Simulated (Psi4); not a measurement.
# BrF (bromine fluoride) at HF/3-21G

Aim: the vertical ionisation energy of BrF (bromine fluoride) at HF/3-21G, from 2 runs. Input form: a Python script.

The results are computed with Psi4 1.11.

3 further runs of the same task are left out: 3 that didn't finish.

**What was measured.**

From NIST CCCBDB, for the gas: dipole moment 1.42 D.

How close the calculation comes is told below.

## Step 1: The system as given

BrF has 2 atoms, charge 0, and is taken as a singlet. As SMILES, `FBr`. The shape is that of a PBE0-D4/def2-TZVP optimisation.

Bond lengths: F1–Br2 1.754 Å.

## Step 2: Energy and forces at HF/3-21G

brf.py reads:

```python
import psi4

psi4.set_memory(2200000000)
psi4.set_num_threads(1)
psi4.core.set_output_file('output.dat', False)

m = psi4.geometry("""
F      0.000000     0.000000     0.023210
Br     0.000000     0.000000     1.776730
symmetry c1
""")

psi4.set_options({
    'puream': True,
    'e_convergence': 1e-09,
    'd_convergence': 1e-08,
    'scf_type': 'pk',
})

result, w = psi4.gradient('hf/3-21G', molecule=m, return_wfn=True)
print('gradient / Eh bohr^-1')
print(result.np.round(6))
print(f'energy = {w.energy():.10f} Eh')
for k, v in sorted(psi4.core.scalar_variables().items()):
    print(f'{k:45s} {v:18.10f}')
```

Started as:

```sh
$ python brf.py
```

output.dat:

```text
[...]
  Running in c1 symmetry.
[...]
  Nuclear repulsion =   95.060690132447888
[...]
  Multiplicity = 1
[...]
  Nalpha       = 22
  Nbeta        = 22
[...]
    Number of basis functions: 31
[...]
   @RHF iter   1: -2658.84999694654061   -1.89895e+00   9.37983e-03 DIIS/ADIIS
[...]
   @RHF iter   9: -2658.87982484628265    1.81899e-12   1.39221e-09 DIIS
[...]
    Orbital Energies [Eh]
    ---------------------
    Doubly Occupied:
       1A   -486.849091     2A    -64.855647     3A    -58.044468
       4A    -58.041939     5A    -58.041939     6A    -26.170672
       7A     -9.846900     8A     -7.430920     9A     -7.416103
      10A     -7.416103    11A     -3.162525    12A     -3.155321
      13A     -3.155321    14A     -3.137529    15A     -3.137529
      16A     -1.574101    17A     -1.008564    18A     -0.662429
      19A     -0.662429    20A     -0.614931    21A     -0.435355
      22A     -0.435355
[...]
  @RHF Final Energy: -2658.87982484628265
   => Energetics <=
    Nuclear Repulsion Energy =             95.0606901324478883
    One-Electron Energy =               -3897.3706931671586062
    Two-Electron Energy =                1143.4301781884280445
    Total Energy =                      -2658.8798248462826450
[...]
 Multipole Moments:
 ------------------------------------------------------------------------------------
     Multipole            Electronic (a.u.)      Nuclear  (a.u.)        Total (a.u.)
 ------------------------------------------------------------------------------------
 L = 1.  Multiply by 2.5417464519 to convert [e a0] to [Debye]
 Dipole X            :          0.0000000            0.0000000            0.0000000
 Dipole Y            :         -0.0000000            0.0000000           -0.0000000
 Dipole Z            :          2.2816616           -1.5337389            0.7479227
 Magnitude           :                                                    0.7479227
[...]
  -Total Gradient:
     Atom            X                  Y                   Z
    ------   -----------------  -----------------  -----------------
       1       -0.000000000000    -0.000000000000     0.013810501638
       2        0.000000000000     0.000000000000    -0.013810501494
[...]
```

The script printed:

```text
gradient / Eh bohr^-1
[[-0.       -0.        0.013811]
 [ 0.        0.       -0.013811]]
energy = -2658.8798248463 Eh
CURRENT ENERGY                                  -2658.8798248463
CURRENT REFERENCE ENERGY                        -2658.8798248463
DD SOLVATION ENERGY                                 0.0000000000
HF KINETIC ENERGY                                2666.6703047385
HF POTENTIAL ENERGY                             -5325.5501295848
HF TOTAL ENERGY                                 -2658.8798248463
HF VIRIAL RATIO                                     1.9970785740
NUCLEAR REPULSION ENERGY                           95.0606901324
ONE-ELECTRON ENERGY                             -3897.3706931672
PCM POLARIZATION ENERGY                             0.0000000000
PE ENERGY                                           0.0000000000
SCF ITERATION ENERGY                            -2658.8798248463
SCF ITERATIONS                                      9.0000000000
SCF TOTAL ENERGY                                -2658.8798248463
TWO-ELECTRON ENERGY                              1143.4301781884
```

Wall time 4.5 s (1 thread of Intel Xeon at 2.50GHz (Skylake/Cascade Lake), shared host); peak memory 0.2 GiB.

## Step 3: The doublet cation

run.py reads:

```python
import psi4

psi4.set_memory('2200 MB')
psi4.set_num_threads(1)
psi4.set_output_file('brf.out', False)

molecule = psi4.geometry("""
1 2
F      0.00000000     0.00000000     0.04386054
Br     0.00000000     0.00000000     3.35753310
units au
symmetry c1
""")

options = {'basis': '3-21G', 'reference': 'uhf', 'puream': True, 'e_convergence': 1e-09, 'd_convergence': 1e-08, 'scf_type': 'pk', 'maxiter': 100}
psi4.set_options(options)

e_tot, wfn = psi4.gradient("scf", return_wfn=True)
psi4.oeprop(wfn, "DIPOLE", "QUADRUPOLE", "WIBERG_LOWDIN_INDICES")
print('gradient / Eh bohr^-1')
print(e_tot.np.round(6))
print(f'energy = {wfn.energy():.10f} Eh')
```

Started as:

```sh
$ python run.py
```

brf.out:

```text
[...]
  Running in c1 symmetry.
[...]
  Nuclear repulsion =   95.060690003722030
[...]
  Multiplicity = 2
[...]
  Nalpha       = 22
  Nbeta        = 21
[...]
    Number of basis functions: 31
[...]
   @UHF iter   1: -2658.43974847504569   -1.48870e+00   8.44573e-03 ADIIS/DIIS
[...]
   @UHF iter  18: -2658.47249979593198   -5.91172e-12   2.46037e-09 DIIS
[...]
   @S^2 Observed:                8.470568716E-01
[...]
    Orbital Energies [Eh]
    ---------------------
    Alpha Occupied:
       1A   -487.262153     2A    -65.265188     3A    -58.458154
       4A    -58.454358     5A    -58.449780     6A    -26.526766
       7A    -10.256743     8A     -7.841985     9A     -7.835921
      10A     -7.816834    11A     -3.569732    12A     -3.568741
      13A     -3.550726    14A     -3.549969    15A     -3.544453
      16A     -1.894592    17A     -1.413928    18A     -1.006526
      19A     -0.991269    20A     -0.910150    21A     -0.847774
      22A     -0.797198
    Alpha Virtual:
      23A     -0.232511    24A      0.418593    25A      0.443278
[...]
  @UHF Final Energy: -2658.47249979593198
   => Energetics <=
    Nuclear Repulsion Energy =             95.0606900037220299
    One-Electron Energy =               -3880.5102018444035821
    Two-Electron Energy =                1126.9770120447494719
    Total Energy =                      -2658.4724997959319808
  UHF NO Occupations:
  HONO-2 :   20  A 1.9998825
  HONO-1 :   21  A 1.9504366
[...]
  -Total Gradient:
     Atom            X                  Y                   Z
    ------   -----------------  -----------------  -----------------
       1        0.000000000000     0.000000000000     0.005478895173
       2       -0.000000000000    -0.000000000000    -0.005478895187
[...]
 Multipole Moments:
 ------------------------------------------------------------------------------------
     Multipole            Electronic (a.u.)      Nuclear  (a.u.)        Total (a.u.)
 ------------------------------------------------------------------------------------
 L = 1.  Multiply by 2.5417464519 to convert [e a0] to [Debye]
 Dipole X            :         -0.0000000            0.0000000           -0.0000000
 Dipole Y            :         -0.0000000            0.0000000           -0.0000000
 Dipole Z            :          2.3591789           -1.5337389            0.8254400
 Magnitude           :                                                    0.8254400
 L = 2.  Multiply by 1.3450342976 to convert [e a0^2] to [Debye ang]
 Quadrupole XX       :        -14.0642909            0.0000000          -14.0642909
 Quadrupole XY       :          0.8831204            0.0000000            0.8831204
[...]
```

The script printed:

```text
gradient / Eh bohr^-1
[[ 0.        0.        0.005479]
 [-0.       -0.       -0.005479]]
energy = -2658.4724997959 Eh
```

It took 4.8 s on 1 thread of Intel Xeon at 2.50GHz (Skylake/Cascade Lake), shared host; peak memory 0.2 GiB.

## Step 4: What came out

At HF/3-21G:

| quantity | value |
| --- | --- |
| singlet BrF: total energy | -2658.87982 Eh |
| singlet BrF: dipole moment | 1.90 D |
| singlet BrF: HOMO energy | -11.85 eV |
| singlet BrF: LUMO energy | 2.15 eV |
| singlet BrF: HOMO–LUMO gap | 14.00 eV |
| singlet BrF: largest force on an atom | 0.710 eV/Å |
| doublet cation: total energy | -2658.47250 Eh |
| doublet cation: HOMO energy (highest over α and β) | -20.78 eV |
| doublet cation: LUMO energy (lowest over α and β) | -10.25 eV |
| doublet cation: ⟨S²⟩ | 0.847 |
| doublet cation: largest force on an atom | 0.282 eV/Å |
| vertical ionisation energy (to the doublet cation) | 11.084 eV |

In words: The vertical ionisation energy comes to 11.08 eV (1069 kJ/mol). The largest force (singlet BrF) is 0.71 eV/Å: the shape isn't a stationary point for this species at this level. The negative HOMO energy of the first species, 11.85 eV, lies 0.76 eV above that difference. At HF/3-21G: Experiment gives 1.42 D for the dipole moment (NIST CCCBDB), so the computed value is 0.48 D (34 %) too high.
